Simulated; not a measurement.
**A point defect in BAsO4: H interstitial**

Aim: make a H interstitial in a supercell of 48 atoms of BAsO4, relax it, in the charges +1, 0, -1, and find its formation energy, moment and surroundings.

Program: an electronic-structure code. Level of theory: DFT PBE, scalar-relativistic, plane waves, PAW. These are calculated values, not measurements.

### Step 1. The system as given

The structure is tetragonal, space group I-4 (No. 82). Conventional cell: a = 4.458 Å, b = 4.458 Å, c = 6.796 Å, α = 90.00°, β = 90.00°, γ = 90.00°. B (site symmetry -4) is surrounded by 4 O at 1.49 Å. Around As (site symmetry -4) lie 4 O at 1.66 Å. O (site symmetry 1) has 1 B at 1.49 Å and 1 As at 1.66 Å as nearest neighbours.

Coordinates:

```
CELL_PARAMETERS angstrom
-2.22900 2.22900 3.39800
2.22900 -2.22900 3.39800
2.22900 2.22900 -3.39800
ATOMIC_POSITIONS crystal
B 0.75000 0.25000 0.50000
As 0.00000 0.00000 0.00000
O 0.40000 0.30000 0.42000
O 0.70000 0.12000 0.10000
O 0.88000 0.98000 0.58000
O 0.02000 0.60000 0.90000
```

The structure comes from the Crystallography Open Database.

### Step 2. Probe: one point at the start

input.yaml

```yaml
crystal:
  lattice:
    - [-2.229, 2.229, 3.398]
    - [2.229, -2.229, 3.398]
    - [2.229, 2.229, -3.398]
  atoms:
    - { symbol: B, position: [0.75, 0.25, 0.5] }
    - { symbol: As, position: [0.0, 0.0, 0.0] }
    - { symbol: O, position: [0.4, 0.3, 0.42] }
    - { symbol: O, position: [0.7, 0.12, 0.1] }
    - { symbol: O, position: [0.88, 0.98, 0.58] }
    - { symbol: O, position: [0.02, 0.6, 0.9] }
basis:
  ecutwfc: 420
kpoints:
  mp_grid: { grid: [6, 6, 6] }
hamiltonian:
  xc: pbe
scf:
  occupations: { method: gaussian, width: 0.1 }
output:
  forces: true
  stress: true
  eigenvalues: true
```

On the command line:

```bash
dft run input.yaml --threads 4 --pin off --max-ram 6144MiB --backend cpu --events-out ev --progress --plain --runs-dir out
```

Output:

```text
Warning: RAYON_NUM_THREADS=4 ignored (pool sized by the plan → 4); use --threads N
Engine: dft, aarch64-unknown-linux-gnu
Pseudopotentials: kind: paw
Pseudopotential: B, paw, valence charge 3, recommended cutoff 420 eV (normal), B.paw
Pseudopotential: As, paw, valence charge 15, recommended cutoff 420 eV (normal), As.paw
Pseudopotential: O, paw, valence charge 6, recommended cutoff 420 eV (normal), O.paw
Functional definition: PBE
  parameter kappa = 0.804
  parameter beta = 0.06672455060314922
  exchange = pbe_x(kappa = kappa, mu = beta*pi^2/3)
  correlation = pbe_c(beta = beta)
Crystal: 6 atoms, lattice volume = 67.531 Å³
Basis set: ecut = 420 eV, 1323 PW (Γ), exchange–correlation on 64×64×64 points (8 copies of the dense FFT grid, shifted against one another)
Bands: 27, of which v1, the nominal top of the filled ones, is band 21 counted from 1 (20 counted from 0)
Symmetry: 4 space group operations
Space group: I-4 (ITA 82), of the structure as read, at distance tolerance 4.1e-5 Å
k-points: 36 of 216 (time reversal used)
Non-local potential: B, projectors of the file, l = 0: 2, l = 1: 2, l = 2: 1
Non-local potential: As, projectors of the file, l = 0: 2, l = 1: 2, l = 2: 3, l = 3: 1
Non-local potential: O, projectors of the file, l = 0: 2, l = 1: 2, l = 2: 1
PAW form: soft (Blöchl's): semilocal exchange-correlation on the pseudo side does not see the compensation charge
PAW one-centre angular grid: B, 110 points (default); XC on 64 Gauss nodes
PAW one-centre angular grid: As, 590 points (default); XC on 64 Gauss nodes
PAW one-centre angular grid: O, 110 points (default); XC on 64 Gauss nodes
Initial density: superposition of atomic densities (neutral atoms: chi_scale 0, normalization atom), corrected by the library's trained network
Initial wavefunctions: pseudopotential atomic-orbital guess
Functional: x = pbe(κ = 0.804, μ = 0.2195149727645171), c = pbe(β = 0.06672455060314922)
SCF iter   1: F=—  HF=-7281.616757 eV  |F-HF|=—  |Δ(HF+E_count)|=         —  Δρ=1.45e-3  dr2=3.69e-4  ethr=1.77e-3  ⟨swp⟩=5.1  Hψ=4335  notcnv=0
preconditioner: auto → none  [insulator: Δε(μ)=5.218 eV  Ē_g=16.777 eV  σ=0.100 eV  W_gap=1.00  n_scr=14 (ndim 8)  ℏωp=25.6 eV  f_vac=0.160  D(μ)=0.00/eV (n_scr^D=0)  ε∞_Penn≈3.3]
SCF iter   2: F=—  HF=-7281.618911 eV  |F-HF|=—  |Δ(HF+E_count)|=   2.15e-3  Δρ=7.46e-4  dr2=1.30e-4  ethr=8.79e-7  ⟨swp⟩=2.9  Hψ=2171  notcnv=0
SCF iter   3: F=—  HF=-7281.619284 eV  |F-HF|=—  |Δ(HF+E_count)|=   3.73e-4  Δρ=3.28e-4  dr2=2.47e-5  ethr=3.08e-7  ⟨swp⟩=2.0  Hψ=1345  notcnv=0
automatic band count: iteration 3 solves 26 bands in place of 27: the levels show a gap, and the empty bands left out lie too high to hold charge; the band table lists the bands solved (type scf.n_extra_bands for more)
SCF iter   4: F=—  HF=-7281.619376 eV  |F-HF|=—  |Δ(HF+E_count)|=   9.18e-5  Δρ=7.71e-5  dr2=2.49e-6  ethr=5.89e-8  ⟨swp⟩=2.0  Hψ=1519  notcnv=0
SCF iter   5: F=—  HF=-7281.619377 eV  |F-HF|=—  |Δ(HF+E_count)|=   7.89e-7  Δρ=2.97e-5  dr2=4.38e-7  ethr=5.92e-9  ⟨swp⟩=2.0  Hψ=1459  notcnv=0
SCF iter   6: F=-7281.619377 eV  HF=-7281.619377 eV  |F-HF|=1.61e-9  |Δ(HF+E_count)|=   4.06e-8  Δρ=9.05e-6  dr2=3.38e-8  ethr=2.38e-10  ⟨swp⟩=7.7  Hψ=3943  notcnv=0
SCF 1 converged in 6 iterations: F = -7281.619377 eV  dr2 = 3.38e-8
SCF converged after 6 iterations
Free energy (F): -7281.619377 eV
Harris-Foulkes:  -7281.619377 eV  (|F-HF|=1.61e-9)
Internal energy: -7281.619377 eV  (E = F + TS)
E sigma→0 (E₀):  -7281.619377 eV
Fermi energy:    6.433940 eV
--- Per-component energies (eV) ---
  E_band       = -418.069034
  E_kinetic    = 859.308363
  E_local      = -4101.222035  (includes V_loc(G=0)·N_el)
  E_nonlocal   = -459.540855
  E_hartree    = 1851.411187
  E_xc         = -404.292066
  E_vxc        = -491.574604  (∫ρ·V_xc dr)
  E_paw        = -2555.784464  (= ΣΔE_a)
  E_vpaw       = 72.119766  (= ΣTr[D̂ρ^β])
  E_aug_tail   = 0.010024  (compensation charges beyond the density's cutoff)
  E_ewald      = -2471.509531
  E_smearing   = -0.000000  (= −TS)
  E_closure    = -0.000000  (closes the sum)
  Σ components = -7281.619377   (vs F -7281.619377, Δ=0.00e0)
--- Forces (eV/Å), atoms counted from 1 ---
  atom   1  B     -0.00000000     0.00000000     0.00000000
  atom   2  As     0.00000000    -0.00000000     0.00000000
  atom   3  O      0.49129641     1.76020712     0.55919735
  atom   4  O      1.76020712    -0.49129641    -0.55919735
  atom   5  O     -0.49129641    -1.76020712     0.55919735
  atom   6  O     -1.76020712     0.49129641    -0.55919735
  max |Σ_I F_I| component: 2.22e-16 eV/Å
--- Stress (GPa, compression-positive) ---
        9.646858       0.000029       0.000000
       -0.000029       9.646858      -0.000000
        0.000000      -0.000000      10.825574
  P = ⅓ Tr σ = 10.0398 GPa (100.398 kbar)
--- Band table (eV; the first three rows and the last of 36) ---
  k-point 0: bands = ["-31.6378", "-31.6193", "-31.6193", "-31.5175", "-31.4820", "-16.8171", "-13.5620", "-13.5620", "-13.1894", "-6.7392", "-2.7186", "-2.7186", "-1.7141", "0.6855", "1.3910", "2.2476", "2.9108", "2.9108", "3.3104", "3.3938", "3.3938", "9.0434", "12.0517", "13.8665", "13.8665", "14.5860"]
  k-point 1: bands = ["-31.6378", "-31.6194", "-31.6191", "-31.5174", "-31.4820", "-16.6529", "-13.8374", "-13.5974", "-13.2361", "-6.4516", "-3.0101", "-2.4791", "-1.4778", "0.5022", "1.5946", "2.3044", "2.6284", "2.8651", "3.0780", "3.3457", "3.4809", "9.5659", "12.3302", "13.3242", "13.8866", "15.0099"]
  k-point 2: bands = ["-31.6378", "-31.6197", "-31.6188", "-31.5172", "-31.4819", "-16.2058", "-14.4753", "-13.6651", "-13.3419", "-5.7819", "-3.5489", "-1.9633", "-1.1176", "0.2561", "1.4646", "1.9239", "2.3390", "2.8817", "3.1709", "3.4292", "3.6359", "10.2612", "12.7229", "12.9494", "14.0034", "15.5621"]
  k-point 35: bands = ["-31.6380", "-31.6186", "-31.6186", "-31.5176", "-31.4820", "-15.6378", "-15.0647", "-13.6835", "-13.6835", "-4.4761", "-3.4241", "-1.6789", "-1.6789", "1.1143", "1.5628", "1.7935", "1.8007", "1.8007", "2.0213", "3.7584", "3.7584", "11.1422", "12.2346", "12.2346", "13.1448", "14.9982"]
```

It took 1.6 s on 4 threads of an Arm CPU, shared host; peak memory 0.41 GiB.

From the probe: pressure 10.0 GPa, largest force 1.91 eV/Å, gap on this mesh 5.22 eV. With stress or forces this large, a rough relaxation on a coarse mesh goes ahead of the careful one.

### Step 3. Coarse relaxation

Edit input.yaml of step 2 so:

```diff
@@ -24 +24,6 @@
   eigenvalues: true
+relax:
+  adjacent_minimum: "off"
+  f_tol: 0.05
+  max_steps: 80
+  cell: { stress_tol: 0.5 }
```

On the command line:

```bash
dft run input.yaml --threads 4 --pin off --max-ram 6144MiB --backend cpu --events-out ev --progress --plain --runs-dir out
```

Output:

```text
Warning: RAYON_NUM_THREADS=4 ignored (pool sized by the plan → 4); use --threads N
[... 10 set-up lines as earlier in the session ...]
Crystal: 6 atoms, lattice volume = 67.531 Å³
Basis set: ecut = 420 eV, 1323 PW (Γ), exchange–correlation on 64×64×64 points (8 copies of the dense FFT grid, shifted against one another)
Bands: 27, of which v1, the nominal top of the filled ones, is band 21 counted from 1 (20 counted from 0)
[... 2 set-up lines as earlier in the session ...]
k-points: 36 of 216 (time reversal used)
[... 10 set-up lines as earlier in the session ...]
SCF iter   1: F=—  HF=-7281.616757 eV  |F-HF|=—  |Δ(HF+E_count)|=         —  Δρ=1.45e-3  dr2=3.69e-4  ethr=1.77e-3  ⟨swp⟩=5.1  Hψ=4335  notcnv=0
preconditioner: auto → none  [insulator: Δε(μ)=5.218 eV  Ē_g=16.777 eV  σ=0.100 eV  W_gap=1.00  n_scr=14 (ndim 8)  ℏωp=25.6 eV  f_vac=0.160  D(μ)=0.00/eV (n_scr^D=0)  ε∞_Penn≈3.3]
SCF iter   2: F=—  HF=-7281.618912 eV  |F-HF|=—  |Δ(HF+E_count)|=   2.15e-3  Δρ=7.46e-4  dr2=1.30e-4  ethr=8.79e-7  ⟨swp⟩=2.9  Hψ=2172  notcnv=0
SCF iter   3: F=—  HF=-7281.619285 eV  |F-HF|=—  |Δ(HF+E_count)|=   3.73e-4  Δρ=3.28e-4  dr2=2.47e-5  ethr=3.08e-7  ⟨swp⟩=2.0  Hψ=1345  notcnv=0
SCF iter   4: F=—  HF=-7281.619376 eV  |F-HF|=—  |Δ(HF+E_count)|=   9.06e-5  Δρ=7.71e-5  dr2=2.49e-6  ethr=5.89e-8  ⟨swp⟩=2.0  Hψ=1519  notcnv=0
SCF iter   5: F=—  HF=-7281.619377 eV  |F-HF|=—  |Δ(HF+E_count)|=   7.89e-7  Δρ=2.97e-5  dr2=4.38e-7  ethr=5.92e-9  ⟨swp⟩=2.0  Hψ=1459  notcnv=0
SCF iter   6: F=-7281.619377 eV  HF=-7281.619377 eV  |F-HF|=1.62e-9  |Δ(HF+E_count)|=   4.07e-8  Δρ=9.05e-6  dr2=3.38e-8  ethr=2.38e-10  ⟨swp⟩=9.1  Hψ=4214  notcnv=0
SCF 1 converged in 6 iterations: F = -7281.619377 eV  dr2 = 3.38e-8
relax step   1: F+E_penalty+E_count = -7281.61937687 eV  Δ(F+E_penalty+E_count) = +0.000e0 eV  max|allowed force component| = 1.760e0 eV/Å  Δτ_max = 0.0000 Å  P = +10.040 GPa  Ω = 67.531 Å³  (6 SCF iters, dr2 threshold 1.00e-7 eV, accepted)
[... 13 lines left out ...]
relax step   2: F+E_penalty+E_count = -7281.84015206 eV  Δ(F+E_penalty+E_count) = -2.208e-1 eV  max|allowed force component| = 8.047e-1 eV/Å  Δτ_max = 0.0445 Å  P = +3.259 GPa  Ω = 70.435 Å³  energy of the carried Pulay correction = -1.354e-2 eV  (6 SCF iters, dr2 threshold 6.00e-7 eV, accepted)
[... 20 lines left out ...]
relax step   4: F+E_penalty+E_count = -7281.89838675 eV  Δ(F+E_penalty+E_count) = -5.174e-3 eV  max|allowed force component| = 4.617e-2 eV/Å  Δτ_max = 0.0089 Å  P = +0.010 GPa  Ω = 71.517 Å³  energy of the carried Pulay correction = -1.844e-2 eV  (5 SCF iters, dr2 threshold 6.00e-7 eV, accepted)
[... 22 lines left out ...]
relax step   6: F+E_penalty+E_count = -7281.92286575 eV  Δ(F+E_penalty+E_count) = -7.526e-6 eV  max|allowed force component| = 6.202e-3 eV/Å  Δτ_max = 0.0036 Å  P = -0.064 GPa  Ω = 71.832 Å³  energy of the carried Pulay correction = -1.311e-3 eV  (5 SCF iters, dr2 threshold 6.00e-7 eV, accepted)
[... 7 lines left out ...]
relax step   7: F+E_penalty+E_count = -7281.92416391 eV  Δ(F+E_penalty+E_count) = -1.298e-3 eV  max|allowed force component| = 6.157e-3 eV/Å  Δτ_max = 0.0000 Å  P = -0.047 GPa  Ω = 71.832 Å³  stress off target by 1.28e-1 GPa  SCF on the basis re-selected at this cell (its energy is not comparable with the rows above)  (4 SCF iters)
[... 1 line left out ...]
SCF converged after 4 iterations
Free energy (F): -7281.924164 eV
Harris-Foulkes:  -7281.924164 eV  (|F-HF|=1.53e-8)
Internal energy: -7281.924164 eV  (E = F + TS)
E sigma→0 (E₀):  -7281.924164 eV
Fermi energy:    5.368986 eV
--- Per-component energies (eV) ---
  E_band       = -444.695113
  E_kinetic    = 853.650624
  E_local      = -4174.820645  (includes V_loc(G=0)·N_el)
  E_nonlocal   = -460.495726
  E_hartree    = 1876.626186
  E_xc         = -402.884443
  E_vxc        = -489.665650  (∫ρ·V_xc dr)
  E_paw        = -2554.615872  (= ΣΔE_a)
  E_vpaw       = 73.373779  (= ΣTr[D̂ρ^β])
  E_aug_tail   = 0.009972  (compensation charges beyond the density's cutoff)
  E_ewald      = -2419.394261
  E_smearing   = -0.000000  (= −TS)
  E_closure    = -0.000000  (closes the sum)
  Σ components = -7281.924164   (vs F -7281.924164, Δ=0.00e0)
--- Forces (eV/Å), atoms counted from 1 ---
  atom   1  B     -0.00000000     0.00000000     0.00000000
  atom   2  As    -0.00000000    -0.00000000     0.00000000
  atom   3  O     -0.00615662    -0.00488364    -0.00503028
  atom   4  O     -0.00488364     0.00615662     0.00503028
  atom   5  O      0.00615662     0.00488364    -0.00503028
  atom   6  O      0.00488364    -0.00615662     0.00503028
  max |Σ_I F_I| component: 9.37e-17 eV/Å
--- Stress (GPa, compression-positive) ---
       -0.007129       0.000021       0.000000
       -0.000021      -0.007129       0.000000
        0.000000       0.000000      -0.128072
  P = ⅓ Tr σ = -0.0474 GPa (-0.474 kbar)
--- Band table (eV; the first three rows and the last of 36) ---
[... 4 lines left out ...]
--- Relaxed structure (5 steps of the walk, 5 accepted, 2 SCFs on fresh bases) ---
  F+E_penalty+E_count = -7281.92416391 eV   max|allowed force component| = 6.157e-3 eV/Å   (the final SCF, on the basis selected at the relaxed cell)
  cell:  # Å, volume = 71.8320 Å³
    - [-2.285672678402524, 2.285672678402524, 3.4373972091900393]
    - [2.285672678402524, -2.285672678402524, 3.4373972091900393]
    - [2.285672678402524, 2.285672678402524, -3.4373972091900393]
  atoms:
    - { symbol: B, position: [0.75, 0.25000000000000006, 0.5] }
    - { symbol: As, position: [-1.7827782020535896e-19, -2.0259819195245542e-19, -4.0533952911825124e-20] }
    - { symbol: O, position: [0.4092495906156399, 0.2874671765839251, 0.4305617883550782] }
    - { symbol: O, position: [0.712532823416075, 0.1430946117711533, 0.12178241403171475] }
    - { symbol: O, position: [0.8569053882288469, 0.9786878022605616, 0.5694382116449216] }
    - { symbol: O, position: [0.021312197739438377, 0.59075040938436, 0.8782175859682851] }
```

It took 13 s on 4 threads of an Arm CPU, shared host; peak memory 0.45 GiB.

The steps of the relaxation:

| step | energy from step 1 (eV/cell) | largest force component (eV/Å) | pressure (GPa) | volume (Å³) |
| --- | --- | --- | --- | --- |
| 1 | 0.0000 | 1.7602 | 10.04 | 67.53 |
| 2 | -0.2208 | 0.8047 | 3.26 | 70.43 |
| 3 | -0.2738 | 0.0881 | 0.11 | 71.81 |
| 4 | -0.2790 | 0.0462 | 0.01 | 71.52 |
| 5 | -0.3035 | 0.0470 | 0.55 | 71.52 |
| 6 | -0.3035 | 0.0062 | -0.06 | 71.83 |
| 7 | -0.3048 | 0.0062 | -0.05 | 71.83 |

Step 1 is the start. Steps 5, 7 each repeat the geometry before them on a plane-wave basis chosen anew, so the energy can jump there without any move.

Lengths and angles in the start's conventional setting:

|  | before | after | change |
| --- | --- | --- | --- |
| a (Å) | 4.458 | 4.571 | +2.5 % |
| b (Å) | 4.458 | 4.571 | +2.5 % |
| c (Å) | 6.796 | 6.875 | +1.2 % |
| volume (Å³/atom) | 11.26 | 11.97 | +6.4 % |
| shortest distance (Å) | 1.487 | 1.480 | -0.5 % |
| space group (0.01 Å) | I-4 | I-4 | same |

Forces and stress were held to the start's 4 operations: a distortion of lower symmetry was not tested.

### Step 4. Relaxing cell and atoms

input.yaml

```yaml
crystal:
  lattice:
    - [-2.2856726784, 2.2856726784, 3.4373972092]
    - [2.2856726784, -2.2856726784, 3.4373972092]
    - [2.2856726784, 2.2856726784, -3.4373972092]
  atoms:
    - { symbol: B, position: [0.75, 0.25, 0.5] }
    - { symbol: As, position: [0.0, 0.0, 0.0] }
    - { symbol: O, position: [0.4092495906, 0.2874671766, 0.4305617884] }
    - { symbol: O, position: [0.7125328234, 0.1430946118, 0.121782414] }
    - { symbol: O, position: [0.8569053882, 0.9786878023, 0.5694382116] }
    - { symbol: O, position: [0.0213121977, 0.5907504094, 0.878217586] }
basis:
  ecutwfc: 420
kpoints:
  mp_grid: { grid: [8, 8, 8] }
hamiltonian:
  xc: pbe
scf:
  occupations: { method: gaussian, width: 0.02 }
output:
  forces: true
  stress: true
  eigenvalues: true
relax:
  adjacent_minimum: "off"
  f_tol: 0.005
  max_steps: 80
  cell: { stress_tol: 0.05 }
```

On the command line:

```bash
dft run input.yaml --threads 4 --pin off --max-ram 6144MiB --backend cpu --events-out ev --progress --plain --runs-dir out
```

Output:

```text
Warning: RAYON_NUM_THREADS=4 ignored (pool sized by the plan → 4); use --threads N
[... 10 set-up lines as earlier in the session ...]
Crystal: 6 atoms, lattice volume = 71.832 Å³
Basis set: ecut = 420 eV, 1387 PW (Γ), exchange–correlation on 64×64×64 points (8 copies of the dense FFT grid, shifted against one another)
Bands: 27, of which v1, the nominal top of the filled ones, is band 21 counted from 1 (20 counted from 0)
[... 1 set-up line as earlier in the session ...]
Space group: I-4 (ITA 82), of the structure as read, at distance tolerance 4.2e-5 Å
k-points: 78 of 512 (time reversal used)
[... 10 set-up lines as earlier in the session ...]
SCF iter   1: F=—  HF=-7281.922620 eV  |F-HF|=—  |Δ(HF+E_count)|=         —  Δρ=1.49e-3  dr2=4.37e-4  ethr=1.77e-3  ⟨swp⟩=6.0  Hψ=10156  notcnv=0
preconditioner: auto → none  [insulator: Δε(μ)=4.445 eV  Ē_g=16.123 eV  σ=0.020 eV  W_gap=1.00  n_scr=14 (ndim 8)  ℏωp=24.8 eV  f_vac=0.184  D(μ)=0.00/eV (n_scr^D=0)  ε∞_Penn≈3.4]
SCF iter   2: F=—  HF=-7281.923691 eV  |F-HF|=—  |Δ(HF+E_count)|=   1.07e-3  Δρ=7.50e-4  dr2=1.00e-4  ethr=1.04e-6  ⟨swp⟩=2.1  Hψ=4479  notcnv=0  defer=142
SCF iter   3: F=—  HF=-7281.924067 eV  |F-HF|=—  |Δ(HF+E_count)|=   3.76e-4  Δρ=2.94e-4  dr2=1.46e-5  ethr=2.38e-7  ⟨swp⟩=2.0  Hψ=3523  notcnv=0  defer=142
SCF iter   4: F=—  HF=-7281.924162 eV  |F-HF|=—  |Δ(HF+E_count)|=   9.55e-5  Δρ=5.51e-5  dr2=1.88e-6  ethr=3.48e-8  ⟨swp⟩=2.0  Hψ=3212  notcnv=0  defer=142
SCF iter   5: F=—  HF=-7281.924162 eV  |F-HF|=—  |Δ(HF+E_count)|=   1.86e-7  Δρ=2.79e-5  dr2=3.42e-7  ethr=4.48e-9  ⟨swp⟩=3.0  Hψ=3566  notcnv=0  defer=142
SCF iter   6: F=-7281.924162 eV  HF=-7281.924162 eV  |F-HF|=1.85e-9  |Δ(HF+E_count)|=   6.90e-8  Δρ=4.97e-6  dr2=8.31e-9  ethr=2.38e-10  ⟨swp⟩=8.9  Hψ=9464  notcnv=0
SCF 1 converged in 6 iterations: F = -7281.924162 eV  dr2 = 8.31e-9
relax step   1: F+E_penalty+E_count = -7281.92416203 eV  Δ(F+E_penalty+E_count) = +0.000e0 eV  max|allowed force component| = 6.168e-3 eV/Å  Δτ_max = 0.0000 Å  P = -0.048 GPa  Ω = 71.832 Å³  (6 SCF iters, dr2 threshold 1.00e-7 eV, accepted)
[... 10 lines left out ...]
relax step   2: F+E_penalty+E_count = -7281.92410550 eV  Δ(F+E_penalty+E_count) = +5.653e-5 eV  max|allowed force component| = 4.150e-3 eV/Å  Δτ_max = 0.0009 Å  P = -0.030 GPa  Ω = 71.859 Å³  energy of the carried Pulay correction = -1.178e-4 eV  (4 SCF iters, dr2 threshold 5.57e-8 eV, accepted)
[... 17 lines left out ...]
relax step   4: F+E_penalty+E_count = -7281.92413190 eV  Δ(F+E_penalty+E_count) = -1.135e-4 eV  max|allowed force component| = 2.709e-4 eV/Å  Δτ_max = 0.0000 Å  P = +0.007 GPa  Ω = 71.885 Å³  stress off target by 7.31e-3 GPa  SCF on the basis re-selected at this cell (its energy is not comparable with the rows above)  (4 SCF iters)
[... 1 line left out ...]
SCF converged after 4 iterations
Free energy (F): -7281.924132 eV
Harris-Foulkes:  -7281.924132 eV  (|F-HF|=1.22e-9)
Internal energy: -7281.924132 eV  (E = F + TS)
E sigma→0 (E₀):  -7281.924132 eV
Fermi energy:    5.360932 eV
--- Per-component energies (eV) ---
  E_band       = -445.077476
  E_kinetic    = 853.691312
  E_local      = -4179.121772  (includes V_loc(G=0)·N_el)
  E_nonlocal   = -460.486435
  E_hartree    = 1878.572460
  E_xc         = -402.889379
  E_vxc        = -489.672466  (∫ρ·V_xc dr)
  E_paw        = -2554.629930  (= ΣΔE_a)
  E_vpaw       = 73.356863  (= ΣTr[D̂ρ^β])
  E_aug_tail   = 0.009971  (compensation charges beyond the density's cutoff)
  E_ewald      = -2417.070359
  E_smearing   = -0.000000  (= −TS)
  E_closure    = -0.000000  (closes the sum)
  Σ components = -7281.924132   (vs F -7281.924132, Δ=0.00e0)
--- Forces (eV/Å), atoms counted from 1 ---
  atom   1  B     -0.00000000     0.00000000     0.00000000
  atom   2  As     0.00000000    -0.00000000     0.00000000
  atom   3  O      0.00025305     0.00027091     0.00010623
  atom   4  O      0.00027091    -0.00025305    -0.00010623
  atom   5  O     -0.00025305    -0.00027091     0.00010623
  atom   6  O     -0.00027091     0.00025305    -0.00010623
  max |Σ_I F_I| component: 9.02e-17 eV/Å
--- Stress (GPa, compression-positive) ---
        0.007309       0.000020       0.000000
       -0.000020       0.007309      -0.000000
        0.000000      -0.000000       0.006799
  P = ⅓ Tr σ = 0.0071 GPa (0.071 kbar)
--- Band table (eV; the first three rows and the last of 78) ---
[... 4 lines left out ...]
--- Relaxed structure (3 steps of the walk, 3 accepted, 1 SCFs on fresh bases) ---
  F+E_penalty+E_count = -7281.92413190 eV   max|allowed force component| = 2.709e-4 eV/Å   (the final SCF, on the basis selected at the relaxed cell)
  cell:  # Å, volume = 71.8855 Å³
    - [-2.288586321948693, 2.288586321948693, 3.4312035127312748]
    - [2.288586321948693, -2.288586321948693, 3.4312035127312748]
    - [2.288586321948693, 2.288586321948693, -3.4312035127312748]
  atoms:
    - { symbol: B, position: [0.75, 0.25, 0.5] }
    - { symbol: As, position: [4.923284190367242e-18, -1.310498870640871e-17, 9.388119392550143e-21] }
    - { symbol: O, position: [0.40918436813220666, 0.2869615251015266, 0.4301650375111612] }
    - { symbol: O, position: [0.7130384748984733, 0.14320351240963453, 0.12222284303068004] }
    - { symbol: O, position: [0.8567964875903653, 0.9790193306210453, 0.5698349624888388] }
    - { symbol: O, position: [0.02098066937895468, 0.5908156318677934, 0.8777771569693199] }
```

It took 16 s on 4 threads of an Arm CPU, shared host; peak memory 0.45 GiB.

Step by step:

| step | energy from step 1 (eV/cell) | largest force component (eV/Å) | pressure (GPa) | volume (Å³) |
| --- | --- | --- | --- | --- |
| 1 | 0.0000 | 0.0062 | -0.05 | 71.83 |
| 2 | 0.0001 | 0.0042 | -0.03 | 71.86 |
| 3 | 0.0001 | 0.0003 | 0.00 | 71.89 |
| 4 | 0.0000 | 0.0003 | 0.01 | 71.89 |

Step 1 is the start. Step 4 repeats the geometry before it on a plane-wave basis chosen anew for that cell, so its energy need not be comparable with the rows above.

Lengths and angles in the start's conventional setting:

|  | before | after | change |
| --- | --- | --- | --- |
| a (Å) | 4.571 | 4.577 | +0.1 % |
| b (Å) | 4.571 | 4.577 | +0.1 % |
| c (Å) | 6.875 | 6.862 | -0.2 % |
| volume (Å³/atom) | 11.97 | 11.98 | +0.1 % |
| shortest distance (Å) | 1.480 | 1.480 | 0.0 % |
| space group (0.01 Å) | I-4 | I-4 | same |

Forces and stress were held to the start's 4 operations: a distortion of lower symmetry was not tested.

[end of part 1 of 3]
